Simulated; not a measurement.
# BeS: what a guessed cell relaxes into, part 2 of 3

Aim: relax a trial structure of BeS and see where it ends.

DFT PBE, scalar-relativistic, plane waves, PAW. The steps go on from the part before.

## (3) Coarse relaxation

The input, input.yaml:

```yaml
crystal:
  lattice:
    - [2.99140205, 0.0, 0.0]
    - [0.0, 5.06953016, 0.0]
    - [0.0, 0.0, 5.48893134]
  atoms:
    - { symbol: Be, position: [0.8654439, 0.43754242, 0.16018927] }
    - { symbol: Be, position: [0.3654439, 0.06245758, 0.83981073] }
    - { symbol: Be, position: [0.6345561, 0.56245758, 0.66018927] }
    - { symbol: Be, position: [0.1345561, 0.93754242, 0.33981073] }
    - { symbol: S, position: [0.6345561, 0.06245758, 0.16018927] }
    - { symbol: S, position: [0.1345561, 0.43754242, 0.83981073] }
    - { symbol: S, position: [0.8654439, 0.93754242, 0.66018927] }
    - { symbol: S, position: [0.3654439, 0.56245758, 0.33981073] }
basis:
  ecutwfc: 420
kpoints:
  mp_grid: { grid: [6, 4, 4] }
hamiltonian:
  xc: pbe
scf:
  occupations: { method: gaussian, width: 0.1 }
  lower_state_search: "off"
output:
  forces: true
  stress: true
  eigenvalues: true
relax:
  adjacent_minimum: "off"
  f_tol: 0.04
  max_steps: 70
  cell: { stress_tol: 0.4 }
```

Started as:

```
$ dft run input.yaml --threads 1 --pin off --max-ram 2560MiB --backend cpu --events-out ev --progress --plain --runs-dir out
```

The program printed:

```text
Warning: RAYON_NUM_THREADS=1 ignored (pool sized by the plan → 1); use --threads N
Engine: dft, x86_64-unknown-linux-gnu
Pseudopotentials: kind: paw
Pseudopotential: Be, paw, valence charge 2, recommended cutoff 420 eV (normal), Be.paw
Pseudopotential: S, paw, valence charge 6, recommended cutoff 420 eV (normal), S.paw
Functional definition: PBE
  parameter kappa = 0.804
  parameter beta = 0.06672455060314922
  exchange = pbe_x(kappa = kappa, mu = beta*pi^2/3)
  correlation = pbe_c(beta = beta)
Crystal: 8 atoms, lattice volume = 83.240 Å³
Basis set: ecut = 420 eV, 1619 PW (Γ), exchange–correlation on 40×72×80 points (8 copies of the dense FFT grid, shifted against one another)
Bands: 24, of which v1, the nominal top of the filled ones, is band 16 counted from 1 (15 counted from 0)
Symmetry: 4 space group operations
Space group: P212121 (ITA 19), of the structure as read, at distance tolerance 4.4e-5 Å
k-points: 36 of 96 (time reversal used)
Non-local potential: Be, projectors of the file, l = 0: 2, l = 1: 2, l = 2: 1
Non-local potential: S, projectors of the file, l = 0: 2, l = 1: 2, l = 2: 2
PAW form: soft (Blöchl's): semilocal exchange-correlation on the pseudo side does not see the compensation charge
PAW one-centre angular grid: Be, 110 points (default); XC on 64 Gauss nodes
PAW one-centre angular grid: S, 110 points (default); XC on 64 Gauss nodes
Initial density: superposition of atomic densities (neutral atoms: chi_scale 0, normalization atom), corrected by the library's trained network
Initial wavefunctions: pseudopotential atomic-orbital guess
Functional: x = pbe(κ = 0.804, μ = 0.2195149727645171), c = pbe(β = 0.06672455060314922)
SCF iter   1: F=—  HF=-3980.842754 eV  |F-HF|=—  |Δ(HF+E_count)|=         —  Δρ=4.56e-3  dr2=1.25e-2  ethr=1.77e-3  ⟨swp⟩=8.1  Hψ=5228  notcnv=0  defer=2
preconditioner: auto → none  [insulator: Δε(μ)=1.165 eV  Ē_g=11.925 eV  σ=0.100 eV  W_gap=1.00  n_scr=12 (ndim 8)  ℏωp=23.0 eV  f_vac=0.000  D(μ)=0.00/eV (n_scr^D=0)  ε∞_Penn≈4.7]
SCF iter   2: F=—  HF=-3980.831966 eV  |F-HF|=—  |Δ(HF+E_count)|=   1.08e-2  Δρ=1.99e-3  dr2=1.73e-3  ethr=3.90e-5  ⟨swp⟩=2.2  Hψ=1624  notcnv=0  defer=4
SCF iter   3: F=—  HF=-3980.832229 eV  |F-HF|=—  |Δ(HF+E_count)|=   2.64e-4  Δρ=4.31e-4  dr2=1.04e-4  ethr=5.40e-6  ⟨swp⟩=2.0  Hψ=1344  notcnv=0  defer=4
SCF iter   4: F=—  HF=-3980.832318 eV  |F-HF|=—  |Δ(HF+E_count)|=   8.86e-5  Δρ=7.25e-5  dr2=1.89e-6  ethr=3.25e-7  ⟨swp⟩=2.0  Hψ=1204  notcnv=0  defer=4
SCF iter   5: F=—  HF=-3980.832119 eV  |F-HF|=—  |Δ(HF+E_count)|=   1.99e-4  Δρ=1.51e-5  dr2=8.25e-8  ethr=3.13e-10  ⟨swp⟩=7.4  Hψ=4579  notcnv=0
SCF iter   6: F=-3980.832120 eV  HF=-3980.832120 eV  |F-HF|=1.56e-9  |Δ(HF+E_count)|=   1.31e-7  Δρ=2.66e-6  dr2=3.22e-9  ethr=2.58e-10  ⟨swp⟩=2.8  Hψ=2875  notcnv=0
SCF 1 converged in 6 iterations: F = -3980.832120 eV  dr2 = 3.22e-9
relax step   1: F+E_penalty+E_count = -3980.83211957 eV  Δ(F+E_penalty+E_count) = +0.000e0 eV  max|allowed force component| = 5.891e-1 eV/Å  Δτ_max = 0.0000 Å  P = +54.047 GPa  Ω = 83.240 Å³  (6 SCF iters, dr2 threshold 1.00e-7 eV, accepted)
Crystal: 8 atoms, lattice volume = 94.037 Å³
Basis set: ecut = 420 eV, 1829 PW (Γ), exchange–correlation on 40×72×80 points (8 copies of the dense FFT grid, shifted against one another)
Initial density: handed on by an earlier stage of this run
Initial wavefunctions: those handed on with the density
iter 1 solved again at ethr=5.14e-4 eV; its pass at ethr=3.10e-3 eV (dr2=1.64e-1 eV) is discarded
SCF iter   1: F=—  HF=-3983.578634 eV  |F-HF|=—  |Δ(HF+E_count)|=         —  Δρ=1.22e-2  dr2=1.62e-1  ethr=5.14e-4  ⟨swp⟩=1.1  Hψ=5077  notcnv=0
preconditioner: auto → none  [insulator: Δε(μ)=1.744 eV  Ē_g=11.428 eV  σ=0.100 eV  W_gap=1.00  n_scr=12 (ndim 8)  ℏωp=21.7 eV  f_vac=0.000  D(μ)=0.00/eV (n_scr^D=0)  ε∞_Penn≈4.6]
SCF iter   2: F=—  HF=-3983.533200 eV  |F-HF|=—  |Δ(HF+E_count)|=   4.54e-2  Δρ=4.48e-3  dr2=2.07e-2  ethr=5.07e-4  ⟨swp⟩=3.0  Hψ=1578  notcnv=0
SCF iter   3: F=—  HF=-3983.529105 eV  |F-HF|=—  |Δ(HF+E_count)|=   4.10e-3  Δρ=7.79e-4  dr2=4.29e-4  ethr=6.45e-5  ⟨swp⟩=2.0  Hψ=1441  notcnv=0
SCF iter   4: F=—  HF=-3983.528587 eV  |F-HF|=—  |Δ(HF+E_count)|=   5.18e-4  Δρ=2.31e-4  dr2=3.08e-5  ethr=1.34e-6  ⟨swp⟩=2.2  Hψ=1352  notcnv=0
SCF iter   5: F=-3983.528611 eV  HF=-3983.528610 eV  |F-HF|=3.77e-7  |Δ(HF+E_count)|=   2.33e-5  Δρ=3.23e-5  dr2=6.19e-7  ethr=2.50e-9  ⟨swp⟩=5.1  Hψ=4555  notcnv=0
SCF 2 converged in 5 iterations: F = -3983.528611 eV  dr2 = 6.19e-7
relax step   2: F+E_penalty+E_count = -3983.52861052 eV  Δ(F+E_penalty+E_count) = -2.696e0 eV  max|allowed force component| = 4.800e-1 eV/Å  Δτ_max = 0.0405 Å  P = +27.237 GPa  Ω = 94.037 Å³  energy of the carried Pulay correction = -1.218e-3 eV  (5 SCF iters, dr2 threshold 8.00e-7 eV, accepted)
Crystal: 8 atoms, lattice volume = 104.960 Å³
Basis set: ecut = 420 eV, 2083 PW (Γ), exchange–correlation on 40×72×80 points (8 copies of the dense FFT grid, shifted against one another)
iter 1 solved again at ethr=3.87e-4 eV; its pass at ethr=3.10e-3 eV (dr2=1.24e-1 eV) is discarded
SCF iter   1: F=—  HF=-3984.857890 eV  |F-HF|=—  |Δ(HF+E_count)|=         —  Δρ=9.71e-3  dr2=1.20e-1  ethr=3.87e-4  ⟨swp⟩=1.0  Hψ=4989  notcnv=0
preconditioner: auto → none  [insulator: Δε(μ)=2.135 eV  Ē_g=10.973 eV  σ=0.100 eV  W_gap=1.00  n_scr=16 (ndim 8)  ℏωp=20.5 eV  f_vac=0.000  D(μ)=0.00/eV (n_scr^D=0)  ε∞_Penn≈4.5]
SCF iter   2: F=—  HF=-3984.826227 eV  |F-HF|=—  |Δ(HF+E_count)|=   3.17e-2  Δρ=3.60e-3  dr2=1.58e-2  ethr=3.75e-4  ⟨swp⟩=2.2  Hψ=1341  notcnv=0
SCF iter   3: F=—  HF=-3984.823776 eV  |F-HF|=—  |Δ(HF+E_count)|=   2.45e-3  Δρ=7.28e-4  dr2=4.83e-4  ethr=4.93e-5  ⟨swp⟩=2.0  Hψ=1440  notcnv=0
SCF iter   4: F=—  HF=-3984.823210 eV  |F-HF|=—  |Δ(HF+E_count)|=   5.66e-4  Δρ=2.20e-4  dr2=3.25e-5  ethr=1.51e-6  ⟨swp⟩=2.1  Hψ=1320  notcnv=0
SCF iter   5: F=—  HF=-3984.823239 eV  |F-HF|=—  |Δ(HF+E_count)|=   2.96e-5  Δρ=3.22e-5  dr2=8.61e-7  ethr=1.02e-7  ⟨swp⟩=2.0  Hψ=1328  notcnv=0
SCF iter   6: F=-3984.823240 eV  HF=-3984.823240 eV  |F-HF|=2.96e-8  |Δ(HF+E_count)|=   7.65e-7  Δρ=7.55e-6  dr2=4.65e-8  ethr=2.50e-9  ⟨swp⟩=5.7  Hψ=3803  notcnv=0
SCF 3 converged in 6 iterations: F = -3984.823240 eV  dr2 = 4.65e-8
relax step   3: F+E_penalty+E_count = -3984.82324029 eV  Δ(F+E_penalty+E_count) = -1.295e0 eV  max|allowed force component| = 2.476e-1 eV/Å  Δτ_max = 0.0460 Å  P = +10.506 GPa  Ω = 104.960 Å³  energy of the carried Pulay correction = -2.309e-3 eV  (6 SCF iters, dr2 threshold 8.00e-7 eV, accepted)
Crystal: 8 atoms, lattice volume = 113.131 Å³
Basis set: ecut = 420 eV, 2215 PW (Γ), exchange–correlation on 40×72×80 points (8 copies of the dense FFT grid, shifted against one another)
iter 1 solved again at ethr=1.74e-4 eV; its pass at ethr=3.10e-3 eV (dr2=5.56e-2 eV) is discarded
SCF iter   1: F=—  HF=-3985.185254 eV  |F-HF|=—  |Δ(HF+E_count)|=         —  Δρ=6.42e-3  dr2=5.20e-2  ethr=1.74e-4  ⟨swp⟩=1.0  Hψ=5108  notcnv=0
preconditioner: auto → Resta (q_TF=auto, 2.210 Å⁻¹)  ε∞=4.4  [insulator: Δε(μ)=2.358 eV  Ē_g=10.655 eV  σ=0.100 eV  W_gap=1.00  n_scr=22 (ndim 8)  ℏωp=19.7 eV  f_vac=0.000  D(μ)=0.00/eV (n_scr^D=0)  ε∞_Penn≈4.4]
SCF iter   2: F=—  HF=-3985.176344 eV  |F-HF|=—  |Δ(HF+E_count)|=   8.91e-3  Δρ=3.55e-3  dr2=1.71e-2  ethr=1.63e-4  ⟨swp⟩=1.0  Hψ=864  notcnv=0
SCF iter   3: F=—  HF=-3985.174105 eV  |F-HF|=—  |Δ(HF+E_count)|=   2.24e-3  Δρ=5.02e-4  dr2=3.61e-4  ethr=5.34e-5  ⟨swp⟩=2.0  Hψ=1441  notcnv=0
SCF iter   4: F=—  HF=-3985.174065 eV  |F-HF|=—  |Δ(HF+E_count)|=   4.08e-5  Δρ=1.58e-4  dr2=3.94e-5  ethr=1.13e-6  ⟨swp⟩=2.8  Hψ=1486  notcnv=0
SCF iter   5: F=—  HF=-3985.174112 eV  |F-HF|=—  |Δ(HF+E_count)|=   4.75e-5  Δρ=3.04e-5  dr2=1.50e-6  ethr=1.23e-7  ⟨swp⟩=2.0  Hψ=1367  notcnv=0
SCF iter   6: F=-3985.174115 eV  HF=-3985.174115 eV  |F-HF|=1.04e-7  |Δ(HF+E_count)|=   2.68e-6  Δρ=7.53e-6  dr2=6.98e-8  ethr=2.50e-9  ⟨swp⟩=6.0  Hψ=3925  notcnv=0
SCF 4 converged in 6 iterations: F = -3985.174115 eV  dr2 = 6.98e-8
relax step   4: F+E_penalty+E_count = -3985.17411484 eV  Δ(F+E_penalty+E_count) = -3.509e-1 eV  max|allowed force component| = 8.996e-2 eV/Å  Δτ_max = 0.0537 Å  P = +2.309 GPa  Ω = 113.131 Å³  energy of the carried Pulay correction = -3.047e-3 eV  (6 SCF iters, dr2 threshold 8.00e-7 eV, accepted)
Crystal: 8 atoms, lattice volume = 116.547 Å³
Basis set: ecut = 420 eV, 2283 PW (Γ), exchange–correlation on 40×72×80 points (8 copies of the dense FFT grid, shifted against one another)
iter 1 solved again at ethr=7.47e-5 eV; its pass at ethr=3.10e-3 eV (dr2=2.39e-2 eV) is discarded
SCF iter   1: F=—  HF=-3985.202578 eV  |F-HF|=—  |Δ(HF+E_count)|=         —  Δρ=5.45e-3  dr2=2.39e-2  ethr=7.47e-5  ⟨swp⟩=1.0  Hψ=5046  notcnv=0
preconditioner: auto → Resta (q_TF=auto, 2.200 Å⁻¹)  ε∞=4.4  [insulator: Δε(μ)=2.413 eV  Ē_g=10.517 eV  σ=0.100 eV  W_gap=1.00  n_scr=22 (ndim 8)  ℏωp=19.5 eV  f_vac=0.000  D(μ)=0.00/eV (n_scr^D=0)  ε∞_Penn≈4.4]
SCF iter   2: F=—  HF=-3985.200383 eV  |F-HF|=—  |Δ(HF+E_count)|=   2.19e-3  Δρ=3.07e-3  dr2=7.64e-3  ethr=7.46e-5  ⟨swp⟩=1.0  Hψ=864  notcnv=0
SCF iter   3: F=—  HF=-3985.200120 eV  |F-HF|=—  |Δ(HF+E_count)|=   2.63e-4  Δρ=2.79e-4  dr2=7.31e-5  ethr=2.39e-5  ⟨swp⟩=2.0  Hψ=1425  notcnv=0
SCF iter   4: F=—  HF=-3985.199525 eV  |F-HF|=—  |Δ(HF+E_count)|=   5.94e-4  Δρ=6.13e-5  dr2=5.13e-6  ethr=2.28e-7  ⟨swp⟩=2.7  Hψ=1475  notcnv=0
SCF iter   5: F=-3985.199531 eV  HF=-3985.199530 eV  |F-HF|=4.65e-7  |Δ(HF+E_count)|=   4.79e-6  Δρ=1.56e-5  dr2=3.62e-7  ethr=2.50e-9  ⟨swp⟩=6.2  Hψ=3996  notcnv=0
SCF 5 converged in 5 iterations: F = -3985.199531 eV  dr2 = 3.62e-7
relax step   5: F+E_penalty+E_count = -3985.19953058 eV  Δ(F+E_penalty+E_count) = -2.542e-2 eV  max|allowed force component| = 4.391e-2 eV/Å  Δτ_max = 0.0630 Å  P = -0.373 GPa  Ω = 116.547 Å³  energy of the carried Pulay correction = -3.338e-3 eV  (5 SCF iters, dr2 threshold 8.00e-7 eV, accepted)
Crystal: 8 atoms, lattice volume = 116.172 Å³
Basis set: ecut = 420 eV, 2275 PW (Γ), exchange–correlation on 40×72×80 points (8 copies of the dense FFT grid, shifted against one another)
iter 1 solved again at ethr=5.02e-6 eV; its pass at ethr=3.10e-3 eV (dr2=1.60e-3 eV) is discarded
SCF iter   1: F=—  HF=-3985.199526 eV  |F-HF|=—  |Δ(HF+E_count)|=         —  Δρ=1.58e-3  dr2=1.57e-3  ethr=5.02e-6  ⟨swp⟩=2.2  Hψ=5107  notcnv=0
preconditioner: auto → Resta (q_TF=auto, 2.201 Å⁻¹)  ε∞=4.4  [insulator: Δε(μ)=2.462 eV  Ē_g=10.529 eV  σ=0.100 eV  W_gap=1.00  n_scr=22 (ndim 8)  ℏωp=19.5 eV  f_vac=0.000  D(μ)=0.00/eV (n_scr^D=0)  ε∞_Penn≈4.4]
SCF iter   2: F=—  HF=-3985.199628 eV  |F-HF|=—  |Δ(HF+E_count)|=   1.02e-4  Δρ=8.82e-4  dr2=5.03e-4  ethr=4.91e-6  ⟨swp⟩=1.0  Hψ=864  notcnv=0
SCF iter   3: F=—  HF=-3985.199181 eV  |F-HF|=—  |Δ(HF+E_count)|=   4.47e-4  Δρ=6.49e-5  dr2=3.90e-6  ethr=1.57e-6  ⟨swp⟩=2.0  Hψ=1440  notcnv=0
SCF iter   4: F=-3985.199184 eV  HF=-3985.199183 eV  |F-HF|=1.16e-7  |Δ(HF+E_count)|=   2.58e-6  Δρ=1.28e-5  dr2=2.09e-7  ethr=2.50e-9  ⟨swp⟩=5.8  Hψ=3807  notcnv=0
SCF 6 converged in 4 iterations: F = -3985.199184 eV  dr2 = 2.09e-7
relax step   6: F+E_penalty+E_count = -3985.19918350 eV  Δ(F+E_penalty+E_count) = +3.471e-4 eV  max|allowed force component| = 3.175e-2 eV/Å  Δτ_max = 0.0249 Å  P = +0.072 GPa  Ω = 116.172 Å³  energy of the carried Pulay correction = -3.306e-3 eV  (4 SCF iters, dr2 threshold 8.00e-7 eV, rejected (line search))
Crystal: 8 atoms, lattice volume = 116.134 Å³
Basis set: ecut = 420 eV, 2291 PW (Γ), exchange–correlation on 40×72×80 points (8 copies of the dense FFT grid, shifted against one another)
iter 1 solved again at ethr=1.25e-6 eV; its pass at ethr=3.10e-3 eV (dr2=3.99e-4 eV) is discarded
SCF iter   1: F=—  HF=-3985.203465 eV  |F-HF|=—  |Δ(HF+E_count)|=         —  Δρ=7.32e-4  dr2=3.61e-4  ethr=1.25e-6  ⟨swp⟩=3.3  Hψ=5022  notcnv=0
preconditioner: auto → Resta (q_TF=auto, 2.201 Å⁻¹)  ε∞=4.4  [insulator: Δε(μ)=2.424 eV  Ē_g=10.529 eV  σ=0.100 eV  W_gap=1.00  n_scr=22 (ndim 8)  ℏωp=19.5 eV  f_vac=0.000  D(μ)=0.00/eV (n_scr^D=0)  ε∞_Penn≈4.4]
SCF iter   2: F=—  HF=-3985.203490 eV  |F-HF|=—  |Δ(HF+E_count)|=   2.51e-5  Δρ=4.15e-4  dr2=1.20e-4  ethr=1.13e-6  ⟨swp⟩=1.0  Hψ=864  notcnv=0
SCF iter   3: F=—  HF=-3985.203512 eV  |F-HF|=—  |Δ(HF+E_count)|=   2.18e-5  Δρ=2.62e-5  dr2=7.65e-7  ethr=3.76e-7  ⟨swp⟩=2.0  Hψ=1428  notcnv=0
SCF iter   4: F=—  HF=-3985.202977 eV  |F-HF|=—  |Δ(HF+E_count)|=   5.35e-4  Δρ=6.71e-6  dr2=5.56e-8  ethr=2.39e-9  ⟨swp⟩=2.0  Hψ=1440  notcnv=0
SCF iter   5: F=-3985.202977 eV  HF=-3985.202977 eV  |F-HF|=3.33e-9  |Δ(HF+E_count)|=   4.53e-8  Δρ=1.82e-6  dr2=4.95e-9  ethr=1.60e-11  ⟨swp⟩=5.4  Hψ=3214  notcnv=0
SCF 7 converged in 5 iterations: F = -3985.202977 eV  dr2 = 4.95e-9
relax step   7: F+E_penalty+E_count = -3985.20297684 eV  Δ(F+E_penalty+E_count) = -3.446e-3 eV  max|allowed force component| = 1.688e-3 eV/Å  Δτ_max = 0.0136 Å  P = +0.004 GPa  Ω = 116.134 Å³  energy of the carried Pulay correction = -3.303e-3 eV  (5 SCF iters, accepted)
Basis set: ecut = 420 eV, 2291 PW (Γ), exchange–correlation on 48×80×80 points (8 copies of the dense FFT grid, shifted against one another)
Initial wavefunctions: pseudopotential atomic-orbital guess (no wavefunctions were taken with the density)
iter 1 solved again at ethr=1.68e-6 eV; its pass at ethr=3.10e-3 eV (dr2=5.37e-4 eV) is discarded
SCF iter   1: F=—  HF=-3985.223674 eV  |F-HF|=—  |Δ(HF+E_count)|=         —  Δρ=3.95e-4  dr2=2.06e-5  ethr=1.68e-6  ⟨swp⟩=3.1  Hψ=6977  notcnv=0
preconditioner: auto → Resta (q_TF=auto, 2.201 Å⁻¹)  ε∞=4.4  [insulator: Δε(μ)=2.422 eV  Ē_g=10.526 eV  σ=0.100 eV  W_gap=1.00  n_scr=22 (ndim 8)  ℏωp=19.5 eV  f_vac=0.000  D(μ)=0.00/eV (n_scr^D=0)  ε∞_Penn≈4.4]
SCF iter   2: F=—  HF=-3985.224005 eV  |F-HF|=—  |Δ(HF+E_count)|=   3.31e-4  Δρ=2.10e-4  dr2=5.70e-6  ethr=6.42e-8  ⟨swp⟩=2.5  Hψ=1486  notcnv=0
SCF iter   3: F=—  HF=-3985.224049 eV  |F-HF|=—  |Δ(HF+E_count)|=   4.36e-5  Δρ=6.28e-6  dr2=1.03e-8  ethr=1.78e-8  ⟨swp⟩=2.0  Hψ=1440  notcnv=0
SCF iter   4: F=—  HF=-3985.224050 eV  |F-HF|=—  |Δ(HF+E_count)|=   1.29e-6  Δρ=1.56e-6  dr2=1.10e-9  ethr=1.60e-11  ⟨swp⟩=5.4  Hψ=3404  notcnv=0
SCF iter   5: F=-3985.224050 eV  HF=-3985.224050 eV  |F-HF|=1.05e-11  |Δ(HF+E_count)|=   1.39e-9  Δρ=1.63e-7  dr2=3.08e-11  ethr=3.43e-12  ⟨swp⟩=1.9  Hψ=2606  notcnv=0
SCF 8 converged in 5 iterations: F = -3985.224050 eV  dr2 = 3.08e-11
relax step   8: F+E_penalty+E_count = -3985.22405025 eV  Δ(F+E_penalty+E_count) = -2.107e-2 eV  max|allowed force component| = 2.406e-3 eV/Å  Δτ_max = 0.0000 Å  P = +0.219 GPa  Ω = 116.134 Å³  stress off target by 3.36e-1 GPa  SCF on the basis re-selected at this cell (its energy is not comparable with the rows above)  (5 SCF iters)
basis re-selected at this cell: Δ(F+E_penalty+E_count) = -2.107e-2 eV, ΔP = +0.214 GPa vs the last step (what re-selecting the basis moved, of the pressure what is left beyond the Pulay correction that the steps carried, after the strain that the cell walked since its last selection, with what the two solves' SCF thresholds leave and, on support functions, any second-order correction that the steps lacked; it is no measure of the basis error at this ecutwfc). The dense FFT grid was sized anew with the basis: this SCF ran on 24×40×40 points, the steps before it on 20×36×40, so part of this shift can come from that change (see relax.cell in the input reference). This SCF's stress stands 3.36e-1 GPa from its target on what of the cell is left free (relax.cell.stress_tol is 4.00e-1 GPa) and its largest allowed force component is 2.41e-3 eV/Å (relax.f_tol is 4.00e-2 eV/Å): within both
SCF converged after 5 iterations
Free energy (F): -3985.224050 eV
Harris-Foulkes:  -3985.224050 eV  (|F-HF|=1.05e-11)
Internal energy: -3985.224050 eV  (E = F + TS)
E sigma→0 (E₀):  -3985.224050 eV
Fermi energy:    6.754234 eV
--- Per-component energies (eV) ---
  E_band       = 7.587025
  E_kinetic    = 509.181747
  E_local      = -484.345071  (includes V_loc(G=0)·N_el)
  E_nonlocal   = 130.814137
  E_hartree    = 155.294190
  E_xc         = -467.626338
  E_vxc        = -433.323035  (∫ρ·V_xc dr)
  E_paw        = -2639.312156  (= ΣΔE_a)
  E_vpaw       = -25.329056  (= ΣTr[D̂ρ^β])
  E_aug_tail   = 0.000005  (compensation charges beyond the density's cutoff)
  E_ewald      = -1189.230565
  E_smearing   = -0.000000  (= −TS)
  E_closure    = -0.000000  (closes the sum)
  Σ components = -3985.224050   (vs F -3985.224050, Δ=0.00e0)
--- Forces (eV/Å), atoms counted from 1 ---
  atom   1  Be    -0.00045509    -0.00164136    -0.00100680
  atom   2  Be    -0.00045509     0.00164136     0.00100680
  atom   3  Be     0.00045509     0.00164136    -0.00100680
  atom   4  Be     0.00045509    -0.00164136     0.00100680
  atom   5  S      0.00003259     0.00240558     0.00022416
  atom   6  S      0.00003259    -0.00240558    -0.00022416
  atom   7  S     -0.00003259    -0.00240558     0.00022416
  atom   8  S     -0.00003259     0.00240558    -0.00022416
  max |Σ_I F_I| component: 2.16e-16 eV/Å
--- Stress (GPa, compression-positive) ---
        0.181136       0.000000       0.000000
        0.000000       0.336174       0.000000
        0.000000       0.000000       0.138385
  P = ⅓ Tr σ = 0.2186 GPa (2.186 kbar)
--- Band table (eV; the first three rows and the last of 36) ---
  k-point 0: bands = ["-8.4707", "-6.7879", "-6.7803", "-6.6058", "-0.4976", "0.4813", "1.0206", "1.0576", "2.4283", "4.1613", "4.1700", "4.6450", "4.7306", "5.1999", "5.2005", "5.3182", "10.1332", "10.2416", "10.2468", "10.5767", "10.7222", "11.2919", "11.7612", "12.2077"]
  k-point 1: bands = ["-8.3156", "-7.2729", "-6.6976", "-6.4308", "-0.4775", "0.5009", "0.8483", "1.7541", "2.8326", "4.0524", "4.2041", "4.3681", "4.6160", "4.6369", "5.0449", "5.1127", "9.9738", "10.2110", "10.2376", "10.6321", "11.0292", "11.2852", "11.6352", "12.0154"]
  k-point 2: bands = ["-7.8802", "-7.8802", "-6.5146", "-6.5146", "-0.1748", "-0.1748", "2.0417", "2.0417", "3.1088", "3.1088", "4.1631", "4.1631", "4.6141", "4.6141", "4.8158", "4.8158", "9.9326", "9.9326", "10.8991", "10.8991", "11.0654", "11.0654", "11.4842", "11.4842"]
  k-point 35: bands = ["-6.3625", "-6.3625", "-6.3625", "-6.3625", "-0.1779", "-0.1779", "-0.1779", "-0.1779", "2.6887", "2.6887", "2.6887", "2.6887", "4.1725", "4.1725", "4.1725", "4.1725", "9.3509", "9.3509", "9.3509", "9.3509", "10.0887", "10.0887", "10.0887", "10.0887"]
--- Relaxed structure (7 steps of the walk, 6 accepted, 1 SCFs on fresh bases) ---
  F+E_penalty+E_count = -3985.22405025 eV   max|allowed force component| = 2.406e-3 eV/Å   (the final SCF, on the basis selected at the relaxed cell)
  cell:  # Å, volume = 116.1343 Å³
    - [3.293474493614916, 0.0, 0.0]
    - [0.0, 5.922246111159333, 0.0]
    - [0.0, 0.0, 5.954150819172481]
  atoms:
    - { symbol: Be, position: [0.8745548538369106, 0.41972672168025077, 0.17129900399570158] }
    - { symbol: Be, position: [0.3745548538369108, 0.0802732783197492, 0.8287009960042981] }
    - { symbol: Be, position: [0.625445146163089, 0.5802732783197494, 0.6712990039957017] }
    - { symbol: Be, position: [0.12544514616308916, 0.9197267216802508, 0.32870099600429836] }
    - { symbol: S, position: [0.6252534155086, 0.07614354556486776, 0.17069750359808525] }
    - { symbol: S, position: [0.12525341550860006, 0.42385645443513226, 0.8293024964019146] }
    - { symbol: S, position: [0.8747465844913999, 0.9238564544351322, 0.6706975035980853] }
    - { symbol: S, position: [0.37474658449139975, 0.5761435455648678, 0.3293024964019147] }
```

Wall time 40 s (1 thread of Intel Xeon Platinum 8488C (Sapphire Rapids), shared host); peak memory 0.45 GiB.

The steps of the relaxation:

| step | energy from step 1 (eV/cell) | largest force component (eV/Å) | pressure (GPa) | volume (Å³) |
| --- | --- | --- | --- | --- |
| 1 | 0.0000 | 0.5891 | 54.05 | 83.24 |
| 2 | -2.6965 | 0.4800 | 27.24 | 94.04 |
| 3 | -3.9911 | 0.2476 | 10.51 | 104.96 |
| 4 | -4.3420 | 0.0900 | 2.31 | 113.13 |
| 5 | -4.3674 | 0.0439 | -0.37 | 116.55 |
| 6 | -4.3671 | 0.0317 | 0.07 | 116.17 |
| 7 | -4.3709 | 0.0017 | 0.00 | 116.13 |
| 8 | -4.3919 | 0.0024 | 0.22 | 116.13 |

Step 1 is the start. Step 8 repeats the geometry before it on a plane-wave basis chosen anew for that cell, so its energy need not be comparable with the rows above. Step 6 was tried and not accepted.

|  | before | after | change |
| --- | --- | --- | --- |
| a (Å) | 2.991 | 3.293 | +10.1 % |
| b (Å) | 5.070 | 5.922 | +16.8 % |
| c (Å) | 5.489 | 5.954 | +8.5 % |
| volume (Å³/atom) | 10.40 | 14.52 | +39.5 % |
| shortest distance (Å) | 1.900 | 2.110 | +11.1 % |
| space group (0.01 Å) | P2_12_12_1 | P2_12_12_1 | same |

The run keeps the 4 symmetry operations of the start, so it could not have lowered the symmetry.

(Continued in part 3 of 3.)
